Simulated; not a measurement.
# V³⁺ in [Ar] 3d2: an all-electron calculation

What are the levels of the vanadium ion V3+, how large are its shells, and how does its energy divide?

Program: a radial shooting solver on a logarithmic mesh, Libxc functionals. Level of theory: scalar-relativistic Kohn-Sham, SCAN, spin-polarised, spherical densities, finite nucleus; open shells are filled with parallel spins first. These are calculated values, not measurements, unless marked.

**1. Starting point**

| Property | Result |
| --- | --- |
| element | vanadium (Z = 23) |
| charge | +3 |
| electrons | 20 |
| configuration | [Ar] 3d2 |
| nuclear rms radius | 3.6002 fm |

The outer shells:

V³⁺
```
[Ar] core
3d [↑ ][↑ ][  ][  ][  ]
```

**2. The run**

Input:

```text
Z 23
configuration [Ar] 3d2
relativity scalar-relativistic
functional scan,scan
spin polarised
nucleus finite rms 3.6002 fm
c 137.035999084
```

The run is started by

```console
> python run_ks.py task.json out
```

This one command runs every case of the session in turn.

What does the calculation give?

The runs gave:

```
                        quantity                   value
                    total energy      -947.49970 hartree
exchange-correlation share of it                  4.71 %
                            −T/E                  1.0094
          highest occupied level       3d up, -37.673 eV
    most extended occupied level  3d up, <r> = 1.17 bohr
 radius at density 0.001 e/bohr³               2.77 bohr
    maxima of the radial density                       3
         ionisation energy, NIST        46.709 (exp.) eV
```

**Reading.** 3 principal shells are occupied and 3 maxima appear in the radial density. Relativity lifts −T/E to 1.009. The top level binds by 37.673 eV, 81 % of the NIST ionisation energy of 46.709 eV; the potential of a semilocal functional falls off too fast, so its top eigenvalue is too shallow. Open shells are spherical and high-spin; term and fine-structure splittings are not resolved.

**Sources of the measured values.**

NIST reports: ionisation energy of V³⁺ 46.709 ± 0.005 eV.

Run time: the run behind this took 0.14 s of wall time on one thread of Arm Neoverse V2. The host was shared, so the time is rough.
